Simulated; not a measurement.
# GeHO (quartet): correlated methods under varied settings at scale of all distances = 0.877

What do other methods and options give for GeHO (quartet) at this geometry, and how long do they take?

Computed with an electronic-structure code, Gaussian basis. Level: the settings change from run to run.

31 further runs of the same task are left out: 2 for a known fault of the program, 23 that didn't finish, 6 set aside as unsound or not needed.

### Step 1. What is computed

The geometry derives from a PBE0/def2-TZVP stationary point (not a proven minimum). All distances are scaled together. No spin-orbit coupling is included. 

3 atoms, charge 0, spin multiplicity 4.

Atoms are counted from 1 here; the program's logs count them from 0.

Bond lengths: Ge1–O2 1.627 Å, Ge1–H3 1.370 Å. Angles: O2–Ge1–H3 114.5°.

### Step 2. NEVPT2(11,8)/STO-3G

File in.yaml:

```yaml
crystal:
  periodic: [false, false, false]
  atoms:
    - {symbol: Ge, position_ang: [0.000000, -0.032923, 0.282390]}
    - {symbol: O, position_ang: [0.000000, 0.075576, -1.340898]}
    - {symbol: H, position_ang: [0.000000, 1.173024, 0.933355]}
basis:
  gaussian: {orbitals: STO-3G}
magnetization: {spin_polarized: false, initial_magnetization: 3}
correlation: {method: sc_nevpt2, electrons: outside_noble_gas, active_space: {window: {electrons: 11, orbitals: 8}}}
accuracy: high
scf: {lower_state_search: off}
```

Launch:

```bash
dft run in.yaml --threads 1 --pin off --events-out ev --progress --plain --max-ram 2393MiB
```

Log:

```text
Functional definition: HF
  name "HF"
  cite "Fock, Z. Phys. 61, 126 (1930) doi:10.1007/BF01340294"
  parent pbe
  exchange = exact_x
  correlation = 0
these checks for a lower state are left out or cut short: stability, starts, cluster_reference, orbital_swaps, neighbouring_geometries, increment
332 factors; integrals over basis functions are off by at most 4.5e-9 eV
mean field evaluation 1: about -57850.7630 eV, gradient 1.2e1 eV
mean field evaluation 2: about -57850.8227 eV, gradient 1.2e1 eV
mean field evaluation 4: about -57852.4686 eV, gradient 1.6e0 eV
mean field evaluation 8: about -57852.5573 eV, gradient 8.7e-2 eV
mean field evaluation 16: about -57852.5567 eV, gradient 1.3e-8 eV
mean field -57852.55665540 eV, -2126.0422432146 hartree, gradient 1.3e-8 eV, S^2 3.750000; 0 other end points of the search recorded, 0 dependent functions left out
reference -57852.55665540 eV, -2126.0422432146 hartree; 22, 19 occupied and 2, 5 virtual orbitals, 332 factors
state -57853.29456907 eV, -2126.0693610418 hartree
state -57853.29456907 eV, -2126.0693610418 hartree; corrected -57853.54636980 eV, -2126.0786145481 hartree
Total energy: -57853.54636980 eV, -2126.0786145481 hartree
Checks for a lower state left out: stability, starts, cluster_reference, orbital_swaps, neighbouring_geometries, increment
```

It took 0.87 s on 1 thread of Arm Neoverse V1, shared host.

From the report: 300 determinants; active occupations 2.00, 2.00, 1.99, 1.97, 1.01, 1.00, 1.00, 0.03.

### Step 3. CASCI(9,6)/STO-3G

in.yaml, as its differences from that of step 2:

```diff
@@ -9,4 +9,3 @@
 magnetization: {spin_polarized: false, initial_magnetization: 3}
-correlation: {method: sc_nevpt2, electrons: outside_noble_gas, active_space: {window: {electrons: 11, orbitals: 8}}}
-accuracy: high
-scf: {lower_state_search: off}
+hamiltonian: {pseudopotentials: {relativity: scalar}}
+correlation: {active_space: {window: {electrons: 9, orbitals: 6}, fixed_orbitals: true}}
```

The command is unchanged.

Log:

```text
Functional definition: HF
  name "HF"
  cite "Fock, Z. Phys. 61, 126 (1930) doi:10.1007/BF01340294"
  parent pbe
  exchange = exact_x
  correlation = 0
265 factors; integrals over basis functions are off by at most 2.7e-5 eV
mean field evaluation 1: about -58309.2603 eV, gradient 1.1e1 eV
mean field evaluation 2: about -58309.2982 eV, gradient 1.1e1 eV
mean field evaluation 4: about -58310.8578 eV, gradient 1.6e0 eV
mean field evaluation 8: about -58310.9416 eV, gradient 8.0e-2 eV
mean field evaluation 16: about -58310.7995 eV, gradient 2.3e0 eV
mean field evaluation 32: about -58310.9412 eV, gradient 2.3e-2 eV
mean field -58310.94125403 eV, -2142.8875665100 hartree, gradient 1.0e-6 eV, S^2 3.750000; 6 other end points of the search recorded, 0 dependent functions left out
reference -58310.94125403 eV, -2142.8875665100 hartree; 22, 19 occupied and 2, 5 virtual orbitals, 265 factors
state -58310.99072658 eV, -2142.8893845928 hartree
Total energy: -58310.99072658 eV, -2142.8893845928 hartree
Relativity: scalar
```

It took 0.39 s on 1 thread of Arm Neoverse V1, shared host.

From the report: 12 determinants; active occupations 2.00, 2.00, 2.00, 1.00, 1.00, 1.00.

### Step 4. MRCISD+Q(7,5)/cc-pVDZ

File in.yaml:

```yaml
crystal:
  periodic: [false, false, false]
  atoms:
    - {symbol: Ge, position_ang: [0.000000, -0.032923, 0.282390]}
    - {symbol: O, position_ang: [0.000000, 0.075576, -1.340898]}
    - {symbol: H, position_ang: [0.000000, 1.173024, 0.933355]}
basis:
  gaussian: {orbitals: cc-pVDZ, fitting: {mean_field: def2-universal-jkfit}}
magnetization: {spin_polarized: false, initial_magnetization: 3}
correlation: {method: fic_mrcisd_q, electrons: outside_noble_gas, active_space: {window: {electrons: 7, orbitals: 5}}}
scf: {lower_state_search: light}
```

Launched as before.

Log:

```text
Functional definition: HF
  name "HF"
  cite "Fock, Z. Phys. 61, 126 (1930) doi:10.1007/BF01340294"
  parent pbe
  exchange = exact_x
  correlation = 0
361 factors; integrals over basis functions are off by at most 2.6e-1 eV
mean field evaluation 1: about -58519.1456 eV, gradient 1.7e1 eV
mean field evaluation 2: about -58520.4297 eV, gradient 1.5e1 eV
mean field evaluation 4: about -58521.3422 eV, gradient 1.5e0 eV
mean field evaluation 8: about -58521.4800 eV, gradient 2.6e-2 eV
mean field evaluation 16: about -58521.4605 eV, gradient 3.1e-1 eV
mean field evaluation 32: about -58521.4798 eV, gradient 1.6e-1 eV
mean field -58521.47999158 eV, -2150.6247224069 hartree, gradient 8.5e-7 eV, S^2 3.750000; 7 other end points of the search recorded, 0 dependent functions left out
reference -58521.47999158 eV, -2150.6247224069 hartree; 22, 19 occupied and 24, 27 virtual orbitals, 361 factors
state -58521.49040240 eV, -2150.6251049973 hartree
contracted CI cycle   1: correlation 0.00000000 eV, 0.0000000000 hartree, residual 2.46e1 eV
contracted CI cycle   2: correlation -5.57227939 eV, -0.2047774907 hartree, residual 3.24e0 eV
contracted CI cycle   3: correlation -5.71707728 eV, -0.2100987150 hartree, residual 9.08e-1 eV
contracted CI cycle   4: correlation -5.72820341 eV, -0.2105075925 hartree, residual 3.04e-1 eV
contracted CI cycle   5: correlation -5.72956573 eV, -0.2105576570 hartree, residual 9.40e-2 eV
contracted CI cycle   6: correlation -5.72970862 eV, -0.2105629079 hartree, residual 2.89e-2 eV
contracted CI cycle   7: correlation -5.72972331 eV, -0.2105634477 hartree, residual 9.36e-3 eV
contracted CI cycle   8: correlation -5.72972486 eV, -0.2105635048 hartree, residual 3.11e-3 eV
contracted CI cycle   9: correlation -5.72972503 eV, -0.2105635110 hartree, residual 1.07e-3 eV
contracted CI cycle  10: correlation -5.72972505 eV, -0.2105635118 hartree, residual 4.01e-4 eV
state -58521.49040240 eV, -2150.6251049973 hartree; corrected -58527.63614045 eV, -2150.8509567049 hartree
Total energy: -58527.63614045 eV, -2150.8509567049 hartree
```

Wall time 7 s (1 thread of Arm Neoverse V1, shared host).

From the report: 6 determinants; active occupations 2.00, 2.00, 1.00, 1.00, 1.00.

### Step 5. CCSD on ROHF/cc-pVDZ

File in.yaml:

```yaml
crystal:
  periodic: [false, false, false]
  atoms:
    - {symbol: Ge, position_ang: [0.000000, -0.032923, 0.282390]}
    - {symbol: O, position_ang: [0.000000, 0.075576, -1.340898]}
    - {symbol: H, position_ang: [0.000000, 1.173024, 0.933355]}
basis:
  gaussian: {orbitals: cc-pVDZ}
magnetization: {spin_polarized: false, initial_magnetization: 3}
hamiltonian: {pseudopotentials: {relativity: scalar}}
correlation: {method: ccsd, electrons: valence}
accuracy: high
output: {forces: true}
```

Same command.

Log:

```text
Functional definition: HF
  name "HF"
  cite "Fock, Z. Phys. 61, 126 (1930) doi:10.1007/BF01340294"
  parent pbe
  exchange = exact_x
  correlation = 0
911 factors; integrals over basis functions are off by at most 4.6e-9 eV
mean field evaluation 1: about -58986.2706 eV, gradient 1.7e1 eV
mean field evaluation 2: about -58986.2847 eV, gradient 1.7e1 eV
mean field evaluation 4: about -58988.2835 eV, gradient 2.8e0 eV
mean field evaluation 8: about -58988.5580 eV, gradient 2.8e-1 eV
mean field evaluation 16: about -58986.2905 eV, gradient 1.7e1 eV
mean field evaluation 32: about -58988.5627 eV, gradient 9.1e-5 eV
mean field evaluation 64: about -58988.5554 eV, gradient 3.6e-2 eV
mean field evaluation 96: about -58988.5569 eV, gradient 3.4e-1 eV
mean field evaluation 128: about -58988.5172 eV, gradient 2.3e0 eV
mean field evaluation 160: about -58984.1308 eV, gradient 8.5e-4 eV
mean field evaluation 192: about -58988.5627 eV, gradient 6.9e-3 eV
mean field -58988.56274905 eV, -2167.7896971437 hartree, gradient 5.7e-8 eV, S^2 3.750000; 9 other end points of the search recorded, 0 dependent functions left out
mean field evaluation 224: about -58988.6423 eV, gradient 4.9e0 eV
mean field evaluation 256: about -58988.7176 eV, gradient 1.4e-1 eV
determinant -58988.56274905 eV, -2167.7896971437 hartree, with singles and doubles -58995.17536966 eV, -2168.0327064687 hartree
determinant -58988.54586766 eV, -2167.7890767642 hartree, with singles and doubles -58995.16806883 eV, -2168.0324381684 hartree
determinant -58986.62943224 eV, -2167.7186490613 hartree, with singles and doubles -58993.48532173 eV, -2167.9705983530 hartree
determinant -58988.56274905 eV, -2167.7896971437 hartree, with singles and doubles -58995.17886115 eV, -2168.0328347789 hartree
determinant -58988.54586766 eV, -2167.7890767642 hartree, with singles and doubles -58995.16940146 eV, -2168.0324871417 hartree
10 core orbitals not correlated: weight in the atoms' cores, before any rotation towards them, 1.000 or more for the frozen orbitals, at most 0.000 for the correlated occupied ones
reference -58988.56274905 eV, -2167.7896971437 hartree; 12, 9 occupied and 24, 27 virtual orbitals, 911 factors
second order -5.84563997 eV of doubles, -0.10941820 eV of singles
cycle   1  -6.61611241 eV  change   -3.1e-7 eV  update   2.7e-6
cycle   2  -6.61611460 eV  change   -2.2e-6 eV  update   1.7e-6
cycle   3  -6.61611484 eV  change   -2.5e-7 eV  update   8.1e-7
cycle   4  -6.61611461 eV  change    2.4e-7 eV  update   2.9e-7
cycle   5  -6.61611448 eV  change    1.3e-7 eV  update   1.3e-7
cycle   6  -6.61611452 eV  change   -4.5e-8 eV  update   8.0e-8
cycle   7  -6.61611454 eV  change   -2.1e-8 eV  update   5.2e-8
cycle   8  -6.61611455 eV  change   -1.2e-8 eV  update   4.1e-8
cycle   9  -6.61611455 eV  change    3.9e-9 eV  update   3.5e-8
cycle  10  -6.61611455 eV  change   -5.6e-9 eV  update   2.9e-8
cycle  11  -6.61611389 eV  change    6.7e-7 eV  update   8.4e-8
cycle  12  -6.61611384 eV  change    4.3e-8 eV  update   3.2e-8
cycle  13  -6.61611383 eV  change    1.6e-8 eV  update   1.9e-8
cycle  14  -6.61611384 eV  change   -1.0e-8 eV  update   1.4e-8
cycle  15  -6.61611385 eV  change   -9.7e-9 eV  update   7.2e-9
cycle  16  -6.61611385 eV  change   -1.1e-9 eV  update   2.8e-9
cycle  17  -6.61611385 eV  change  -1.7e-10 eV  update   1.0e-9
the calculation of the forces begins
Total energy: -58995.17886290 eV, -2168.0328348431 hartree
Relativity: scalar
Atom 0 at     0.000000    -0.032923     0.282390 Å, force     0.000000    -4.276935     6.588386 eV/Å
Atom 1 at     0.000000     0.075576    -1.340898 Å, force    -0.000000     0.668767    -8.390769 eV/Å
Atom 2 at     0.000000     1.173024     0.933355 Å, force     0.000000     3.608167     1.802383 eV/Å
Dipole moment:     0.000000    -0.030276     0.223097 e Å
```

Wall time 19 s (1 thread of Arm Neoverse V1, shared host).

From the report: correlation -6.6161 eV; T1 0.019; largest double amplitude 0.04.

### Step 6. HF/6-31G*

File in.yaml:

```yaml
crystal:
  periodic: [false, false, false]
  atoms:
    - {symbol: Ge, position_ang: [0.000000, -0.032923, 0.282390]}
    - {symbol: O, position_ang: [0.000000, 0.075576, -1.340898]}
    - {symbol: H, position_ang: [0.000000, 1.173024, 0.933355]}
basis:
  gaussian: {orbitals: "6-31G*"}
magnetization: {spin_polarized: true, initial_magnetization: 3}
hamiltonian: {xc: hf}
output: {orbitals: {seedname: orbitals}}
```

Launched as before.

Log:

```text
Functional definition: HF
  name "HF"
  cite "Fock, Z. Phys. 61, 126 (1930) doi:10.1007/BF01340294"
  parent pbe
  exchange = exact_x
  correlation = 0
467 factors; integrals over basis functions are off by at most 1.1e-3 eV
mean field evaluation 1: about -58512.9365 eV, gradient 1.2e1 eV
mean field evaluation 2: about -58512.9525 eV, gradient 1.2e1 eV
mean field evaluation 4: about -58514.3235 eV, gradient 2.9e0 eV
mean field evaluation 8: about -58514.5035 eV, gradient 7.7e-1 eV
mean field evaluation 16: about -58514.5673 eV, gradient 1.3e-5 eV
mean field evaluation 32: about -58514.5616 eV, gradient 1.2e-2 eV
mean field evaluation 64: about -58514.5558 eV, gradient 4.9e-2 eV
mean field evaluation 96: about -58514.5549 eV, gradient 6.9e-1 eV
mean field evaluation 128: about -58514.5673 eV, gradient 1.2e-3 eV
mean field -58514.56733672 eV, -2150.3706870261 hartree, gradient 4.5e-6 eV, S^2 3.759810; 4 other end points of the search recorded, 0 dependent functions left out
reference -58514.56733672 eV, -2150.3706870261 hartree; 22, 19 occupied and 30, 33 virtual orbitals, 467 factors
Total energy: -58514.56733672 eV, -2150.3706870261 hartree
```

It took 1.9 s on 1 thread of Arm Neoverse V1, shared host.

From the report: ⟨S²⟩ of the determinant 3.760 (pure quartet: 3.75).

[end of part 1 of 2]
